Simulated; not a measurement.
# ZrH: response to strain

Aim: deform ZrH (zz strain of +1 %) and compute stress, forces and field gradients with LAPW, PAW and all-electron datasets made for the crystal.

Program: an electronic-structure code. Level of theory: DFT PBEsol, scalar-relativistic. These are calculated values, not measurements.

### Step 1. The system as given

The structure is tetragonal, space group P4_2/mmc (No. 131). Conventional cell: a = 3.243 Å, b = 3.243 Å, c = 4.948 Å, α = 90.00°, β = 90.00°, γ = 90.00°. Around Zr (site symmetry mmm) lie 4 H at 2.04 Å. Around H (site symmetry -4m2) lie 4 Zr at 2.04 Å.

Structure file:

```
CELL_PARAMETERS angstrom
3.24279 0.00000 0.00000
0.00000 3.24279 0.00000
0.00000 0.00000 4.94800
ATOMIC_POSITIONS crystal
Zr 0.00000 0.50000 0.00000
Zr 0.50000 0.00000 0.50000
H 0.00000 0.00000 0.75000
H 0.00000 0.00000 0.25000
```

Atoms are numbered in the order of the input: Zr1, Zr2, H3, H4.

### Step 2. After the deformation

Space group P4_2/mmc before, P4_2/mmc after.

### Step 3. Full-potential LAPW

input.yaml reads:

```yaml
crystal:
  lattice:
    - [3.2427916985, 0.0, 0.0]
    - [0.0, 3.2427916985, 0.0]
    - [0.0, 0.0, 4.99748]
  atoms:
    - { symbol: Zr, position: [0.0, 0.5, 0.0] }
    - { symbol: Zr, position: [0.5, 0.0, 0.5] }
    - { symbol: H, position: [0.0, 0.0, 0.75] }
    - { symbol: H, position: [0.0, 0.0, 0.25] }
kpoints:
  mp_grid: { grid: [9, 9, 6] }
  band_path:
    path:
      - [0.0, 0.0, 0.0]
      - [0.0, 0.5, 0.0]
      - [0.5, 0.5, 0.0]
      - [0.0, 0.0, 0.0]
      - [0.0, 0.0, 0.5]
      - [0.0, 0.5, 0.5]
      - [0.5, 0.5, 0.5]
      - [0.0, 0.0, 0.5]
      - [0.0, 0.5, 0.0]
    npoints: 5
scf:
  occupations: { method: fermi_dirac, width: 0.02 }
hamiltonian:
  xc: pbesol
  pseudopotentials: { kind: all_electron, lapw: { basis_error: 0.0005 } }
output:
  forces: true
  stress: true
  eigenvalues: true
```

Run with:

```console
$ dft run input.yaml --threads 1 --pin off --max-ram 4096MiB --backend cpu --events-out ev --progress --plain --runs-dir out
```

What it wrote (excerpt; [...] marks lines left out):

```text
LAPW: plane waves up to 8.453 Å⁻¹, error target 5.0e-4 eV per atom; small_component_spin mean_spin; H in spheres of 0.731 Å, 1 of its electrons in bands, Dirac shells []; Zr in spheres of 1.316 Å, 30 of its electrons in bands, Dirac shells []
[...]
Pseudopotentials: kind: all_electron
Pseudopotential: Zr, LAPW, valence charge 30, Koelling and Harmon's equation, gaussian nucleus
Pseudopotential: H, LAPW, valence charge 1, Koelling and Harmon's equation, gaussian nucleus
Functional definition: PBEsol
[...]
Crystal: 4 atoms, lattice volume = 52.552 Å³
Basis set: ecut = 272.26552105177456 eV, 529 PW (Γ), exchange–correlation at level 2
Bands: 38, of which v1, the nominal top of the filled ones, is band 31 counted from 1 (30 counted from 0)
Symmetry: 16 space group operations
Space group: P42/mmc (ITA 131), of the structure as read, at distance tolerance 3.7e-5 Å
k-points: 60 of 486
[...]
SCF iter   1: F=—  HF=-195777.968051 eV  |F-HF|=—  |Δ(HF+E_count)|=         —  Δρ=5.15e-2  dr2=1.55e0  ethr=2.50e-3  ⟨swp⟩=2.0  Hψ=14768  notcnv=0
[...]
the basis was enlarged: its passes take 762.5 KiB over the memory plan, 1 of 1 planned eigensolver slots
[...]
SCF iter   9: F=-195777.038883 eV  HF=-195777.038883 eV  |F-HF|=4.66e-10  |Δ(HF+E_count)|=   2.97e-8  Δρ=2.94e-6  dr2=3.30e-9  ethr=2.86e-10  ⟨swp⟩=2.0  Hψ=6797  notcnv=0
[...]
NSCF: frozen V_eff on 41 k-points
SCF converged after 9 iterations
Free energy (F): -195777.038883 eV
[...]
E sigma→0 (E₀):  -195777.037299 eV
Entropy (-TS):   -0.003169 eV (-0.792 meV/atom)
Fermi energy:    14.061094 eV
[...]
--- Forces (eV/Å), atoms counted from 1 ---
  atom   1  Zr     0.00000000    -0.00000000     0.00000000
  atom   2  Zr    -0.00000000    -0.00000000     0.00000000
  atom   3  H      0.00000000     0.00000000    -0.00000000
  atom   4  H      0.00000000     0.00000000     0.00000000
[...]
--- Stress (GPa, compression-positive) ---
       -4.028181       0.000000       0.000000
        0.000000      -4.028181       0.000000
        0.000000       0.000000      -3.190850
  P = ⅓ Tr σ = -3.7491 GPa (-37.491 kbar)
--- Band table (eV; the first three rows and the last of 60) ---
[...]
```

Run time: 34 s. Hardware: 1 thread of Arm Neoverse V2, shared host; peak memory 0.43 GiB.

In short: pressure -3.75 GPa; no gap.

### Step 4. PAW on the default files

input.yaml reads:

```yaml
crystal:
  lattice:
    - [3.2427916985, 0.0, 0.0]
    - [0.0, 3.2427916985, 0.0]
    - [0.0, 0.0, 4.99748]
  atoms:
    - { symbol: Zr, position: [0.0, 0.5, 0.0] }
    - { symbol: Zr, position: [0.5, 0.0, 0.5] }
    - { symbol: H, position: [0.0, 0.0, 0.75] }
    - { symbol: H, position: [0.0, 0.0, 0.25] }
kpoints:
  mp_grid: { grid: [9, 9, 6] }
scf:
  occupations: { method: fermi_dirac, width: 0.02 }
hamiltonian:
  xc: pbesol
  pseudopotentials: { kind: paw }
output:
  forces: true
  stress: true
  eigenvalues: true
  efg: { contact_densities: true }
```

Run with:

```console
$ dft run input.yaml --threads 1 --pin off --max-ram 4096MiB --backend cpu --events-out ev --progress --plain --runs-dir out
```

What it wrote (excerpt; [...] marks lines left out):

```text
Zr: output.efg is read without spin–orbit coupling, which moves field gradients at and beside such atoms by some per cent and up to a factor of two; PAW files take it under magnetization.noncollinear and magnetization.spin_orbit
[...]
Pseudopotentials: kind: paw
Pseudopotential: Zr, paw, valence charge 12, recommended cutoff 420 eV (normal)
Pseudopotential: H, paw, valence charge 1, recommended cutoff 420 eV (normal)
[... 1 set-up line as earlier in the session ...]
[...]
Crystal: 4 atoms, lattice volume = 52.552 Å³
Basis set: ecut = 420 eV, 1033 PW (Γ), exchange–correlation on 48×48×72 points (8 copies of the dense FFT grid, shifted against one another)
Bands: 17, of which v1, the nominal top of the filled ones, is band 13 counted from 1 (12 counted from 0)
[... 2 set-up lines as earlier in the session ...]
k-points: 60 of 486
[...]
  P = ⅓ Tr σ = -3.7706 GPa (-37.706 kbar)
--- PAW observables at the nuclei: V_zz in 10²¹ V/m², potentials from the cell's mean, atoms counted from 1 ---
  atom   1  Zr V_zz =    +7.441110   η = 0.0571   by run symmetry: allowed
            electrostatic potential = -5926.496166 V   contact ρ = 489714.573939 e/Å³
  atom   2  Zr V_zz =    +7.441110   η = 0.0571   by run symmetry: allowed
            electrostatic potential = -5926.496166 V   contact ρ = 489714.573939 e/Å³
  atom   3  H  V_zz =    +0.089369   η = 0.0000   by run symmetry: allowed
            electrostatic potential = -47.477431 V   contact ρ = 2.937629 e/Å³
  atom   4  H  V_zz =    +0.089369   η = 0.0000   by run symmetry: allowed
            electrostatic potential = -47.477431 V   contact ρ = 2.937629 e/Å³
--- Band table (eV; the first three rows and the last of 60) ---
  k-point 0: bands = ["-36.3211", "-36.2203", "-14.6990", "-14.2172", "-14.2172", "-14.0240", "-13.9969", "-13.9969", "4.0791", "9.0260", "9.5331", "9.6844", "12.5160", "13.2236", "13.2236", "14.7057", "15.8856"]
[...]
```

Wall time 3.5 s (1 thread of Arm Neoverse V2, shared host); peak memory 0.36 GiB.

This run gives: pressure -3.77 GPa; no gap; Vzz Zr1 7.44 (η = 0.06), H3 0.09 (η = 0.00) (10²¹ V/m²).

### Step 5. Datasets made for this crystal

input.yaml, as its differences from that of step 4:

```diff
@@ -16,3 +16,3 @@
   xc: pbesol
-  pseudopotentials: { kind: paw }
+  pseudopotentials: { kind: all_electron, datasets: crystal }
 output:
```

Run with:

```console
$ dft run input.yaml --threads 1 --pin off --max-ram 4096MiB --backend cpu --events-out ev --progress --plain --runs-dir out
```

What it wrote:

```text
hamiltonian.pseudopotentials.datasets: crystal makes datasets for this crystal and solves the spheres of its atoms anew in each pass: cutoff 280.0 eV, the density's 1120.0 eV; for an error of 0.50 meV an atom under PBE, 2.0 meV for the cell; an energy difference from a run of another recipe may be off by several times the error for the cell, under r2SCAN by more, where some 0.1 meV an atom stays at smaller errors; H in spheres of 0.741 Å, 1 of its electrons in bands; Zr in spheres of 1.302 Å, 12 of its electrons in bands
band count auto-derived: 23 (N_el = 26.0; filled up to band 13; 17 by the electrons, moments and atoms)
Zr: output.efg is read without spin–orbit coupling, which moves field gradients at and beside such atoms by some per cent and up to a factor of two; PAW files take it under magnetization.noncollinear and magnetization.spin_orbit
Engine: dft
[... 1 set-up line as earlier in the session ...]
Pseudopotential: Zr, paw, valence charge 12, recommended cutoff 280 eV (normal), Koelling and Harmon's equation, gaussian nucleus
Pseudopotential: H, paw, valence charge 1, recommended cutoff 280 eV (normal), Koelling and Harmon's equation, gaussian nucleus
[... 1 set-up line as earlier in the session ...]
  exchange = pbesol_x
  correlation = pbesol_c
Crystal: 4 atoms, lattice volume = 52.552 Å³
Basis set: ecut = 280 eV, 545 PW (Γ), exchange–correlation on 36×36×60 points (8 copies of the dense FFT grid, shifted against one another)
Bands: 23, of which v1, the nominal top of the filled ones, is band 13 counted from 1 (12 counted from 0)
[... 2 set-up lines as earlier in the session ...]
k-points: 60 of 486
Non-local potential: Zr, projectors of the file, l = 0: 2, l = 1: 2, l = 2: 2
Non-local potential: H, projectors of the file, l = 0: 1, l = 1: 1
PAW form: soft (Blöchl's): semilocal exchange-correlation on the pseudo side does not see the compensation charge
PAW one-centre angular grid: Zr, 590 points (default); XC on its mesh's 1873 points in the sphere
PAW one-centre angular grid: H, 110 points (default); XC on its mesh's 2059 points in the sphere
Initial density: superposition of atomic densities (neutral atoms: chi_scale 0, normalization atom)
Initial wavefunctions: pseudopotential atomic-orbital guess
Functional: x = pbesol(κ = 0.804, μ = 0.12345679012345678), c = pbesol(β = 0.046)
iter 1 solved again at ethr=9.17e-3 eV; its pass at ethr=1.00e-1 eV (dr2=2.38e0 eV) is discarded
SCF iter   1: F=—  HF=-195777.915131 eV  |F-HF|=—  |Δ(HF+E_count)|=         —  Δρ=6.65e-2  dr2=2.45e0  ethr=9.17e-3  ⟨swp⟩=2.1  Hψ=7332  notcnv=0
preconditioner: auto → Kerker (q_TF=auto, 2.426 Å⁻¹)  [metal: Δε(μ)=0.012 eV  Ē_g=8.125 eV  σ=0.020 eV  W_gap=0.15  n_scr=14 (ndim 8)  ℏωp=16.2 eV  f_vac=0.000  D(μ)=2.61/eV (n_scr^D=20)]
SCF iter   2: F=—  HF=-195777.323024 eV  |F-HF|=—  |Δ(HF+E_count)|=   5.92e-1  Δρ=3.60e-2  dr2=7.87e-1  ethr=9.17e-3  ⟨swp⟩=2.0  Hψ=2760  notcnv=0
iter 3 solved again at ethr=4.18e-5 eV; its pass at ethr=3.03e-3 eV (dr2=1.09e-2 eV) is discarded
SCF iter   3: F=—  HF=-195777.028170 eV  |F-HF|=—  |Δ(HF+E_count)|=   2.95e-1  Δρ=6.09e-3  dr2=1.08e-2  ethr=4.18e-5  ⟨swp⟩=2.3  Hψ=6876  notcnv=0  defer=10
SCF iter   4: F=—  HF=-195777.038484 eV  |F-HF|=—  |Δ(HF+E_count)|=   1.03e-2  Δρ=1.34e-3  dr2=8.31e-4  ethr=4.17e-5  ⟨swp⟩=2.8  Hψ=2818  notcnv=0  defer=7
SCF iter   5: F=—  HF=-195777.039618 eV  |F-HF|=—  |Δ(HF+E_count)|=   1.13e-3  Δρ=3.27e-4  dr2=3.20e-5  ethr=3.20e-6  ⟨swp⟩=3.0  Hψ=3262  notcnv=0  defer=3
SCF iter   6: F=—  HF=-195777.039624 eV  |F-HF|=—  |Δ(HF+E_count)|=   6.17e-6  Δρ=1.04e-4  dr2=5.07e-6  ethr=1.23e-7  ⟨swp⟩=2.2  Hψ=2219  notcnv=0  defer=1
SCF iter   7: F=—  HF=-195777.039623 eV  |F-HF|=—  |Δ(HF+E_count)|=   6.85e-7  Δρ=1.56e-5  dr2=1.28e-7  ethr=1.95e-8  ⟨swp⟩=2.9  Hψ=2275  notcnv=0
SCF iter   8: F=-195777.039623 eV  HF=-195777.039623 eV  |F-HF|=4.25e-9  |Δ(HF+E_count)|=   1.16e-8  Δρ=3.58e-6  dr2=9.07e-9  ethr=4.92e-10  ⟨swp⟩=2.7  Hψ=2247  notcnv=0
SCF 1 converged in 8 iterations: F = -195777.039611 eV  dr2 = 9.07e-9
  Residual-converged pass: ⟨swp⟩=3.0  Hψ=2572  notcnv=0  max |occ|·‖R‖ = 6.6e-6 eV (tolerance 6.7e-6 eV)  dr2=9.40e-9  dr2_onsite=9.96e-10  max |Δocc| = 7.3e-10
SCF converged after 8 iterations
Free energy (F): -195777.039611 eV
Harris-Foulkes:  -195777.039611 eV  (|F-HF|=4.25e-9)
Internal energy: -195777.036442 eV  (E = F + TS)
E sigma→0 (E₀):  -195777.038026 eV
Entropy (-TS):   -0.003169 eV (-0.792 meV/atom)
Past the cutoff: the bands carry plane waves up to 1.75 times it, of which those up to 1.5 times it add -0.000142 eV an atom, each by itself; the spheres take 0.000149 eV an atom off the energy for waves past 1.75 times it
By the cutoff:   a pressure is off by up to 0.006 GPa (1.2 times the spheres' own share and the shells' term, over an atom's volume, and 0.004 GPa: a bound that held against runs at twice the plane waves)
Past the cutoffs: a stress includes 0.0011 GPa for waves and charges beyond them, in addition to the slope of what the spheres take
In the spheres:  the bands' charges fall short by 1.0e-6 e at most (sound up to 1e-3)
Fermi energy:    14.061017 eV
--- Per-component energies (eV) ---
  The terms above E_closure are by the made datasets' own strengths, without shells solved beside the bands.
--- Forces (eV/Å), atoms counted from 1 ---
  atom   1  Zr     0.00000000     0.00000000     0.00000000
  atom   2  Zr    -0.00000000    -0.00000000     0.00000000
  atom   3  H      0.00000000     0.00000000     0.00000000
  atom   4  H      0.00000000     0.00000000     0.00000000
  max |Σ_I F_I| component: 7.89e-30 eV/Å
--- Stress (GPa, compression-positive) ---
       -4.028271       0.000000       0.000000
        0.000000      -4.028271       0.000000
        0.000000       0.000000      -3.191715
  P = ⅓ Tr σ = -3.7494 GPa (-37.494 kbar)
--- PAW observables at the nuclei: V_zz in 10²¹ V/m², potentials from the cell's mean, atoms counted from 1 ---
  atom   1  Zr V_zz =    +7.416037   η = 0.0536   by run symmetry: allowed
            electrostatic potential = -5924.617027 V   contact ρ = 489776.864286 e/Å³
  atom   2  Zr V_zz =    +7.416037   η = 0.0536   by run symmetry: allowed
            electrostatic potential = -5924.617027 V   contact ρ = 489776.864287 e/Å³
  atom   3  H  V_zz =    +0.085612   η = 0.0000   by run symmetry: allowed
            electrostatic potential = -47.489680 V   contact ρ = 2.939417 e/Å³
  atom   4  H  V_zz =    +0.085612   η = 0.0000   by run symmetry: allowed
            electrostatic potential = -47.489680 V   contact ρ = 2.939417 e/Å³
--- Band table (eV; the first three rows and the last of 60) ---
  k-point 0: bands = ["-34.7548", "-34.6540", "-13.1338", "-12.6514", "-12.6514", "-12.4587", "-12.4311", "-12.4311", "5.6444", "10.5901", "11.0981", "11.2496", "14.0808", "14.7882", "14.7882", "16.2711", "17.4516", "18.5862", "18.7567", "18.7567"]
  k-point 1: bands = ["-34.7481", "-34.6608", "-13.0917", "-12.6412", "-12.6412", "-12.5074", "-12.4417", "-12.4417", "5.8587", "9.7314", "11.3965", "11.7549", "13.9971", "14.9390", "14.9390", "15.9112", "17.5181", "18.1963", "18.1963", "18.4984"]
  k-point 2: bands = ["-34.7297", "-34.6793", "-12.9746", "-12.6377", "-12.6166", "-12.6166", "-12.4671", "-12.4671", "6.4732", "8.5484", "11.8121", "12.4301", "13.7215", "15.0339", "15.3757", "15.3757", "17.1808", "17.1808", "17.7055", "18.2690"]
  k-point 59: bands = ["-34.6218", "-34.6218", "-13.0829", "-13.0829", "-12.8731", "-12.8731", "-12.6591", "-12.6591", "8.6586", "8.6586", "12.2232", "12.2232", "13.6945", "13.6945", "15.7834", "15.7834", "18.5746", "18.5746", "20.0127", "20.0127"]
```

It took 9.1 s on 1 thread of Arm Neoverse V2, shared host; peak memory 0.48 GiB.

Read from it: pressure -3.75 GPa; no gap; Vzz Zr1 7.42 (η = 0.05), H3 0.09 (η = 0.00) (10²¹ V/m²).

### Step 6. Stress and forces compared

Stress (GPa, compression positive):

```
          method     xx     yy     zz    yz    xz    xy
            LAPW  -4.03  -4.03  -3.19  0.00  0.00  0.00
             PAW  -4.05  -4.05  -3.21  0.00  0.00  0.00
crystal datasets  -4.03  -4.03  -3.19  0.00  0.00  0.00
```

| method | pressure (GPa) | Vzz Zr1 (10²¹ V/m²) | Vzz H3 (10²¹ V/m²) | SCF cycles, by the record's count |
| --- | --- | --- | --- | --- |
| LAPW | -3.75 | – | – | 9 |
| PAW | -3.77 | 7.44 | 0.09 | 6 |
| crystal datasets | -3.75 | 7.42 | 0.09 | 8 |

### Step 7. Outcome

| quantity | value |
| --- | --- |
| pressure | LAPW -3.75, PAW -3.77, crystal datasets -3.75 GPa |
| largest shear or deviatoric stress (LAPW) | 0.56 GPa |

In words: The largest part of the stress beyond the pressure is 0.56 GPa in size, in the zz component; the atoms are carried along and not relaxed. No run of the undeformed cell stands beside it, so pressure and stress hold what the given cell had before the change, as far as its symmetry allows. PAW: stress within 0.03 GPa of LAPW. Crystal datasets: stress within 0.01 GPa of LAPW.
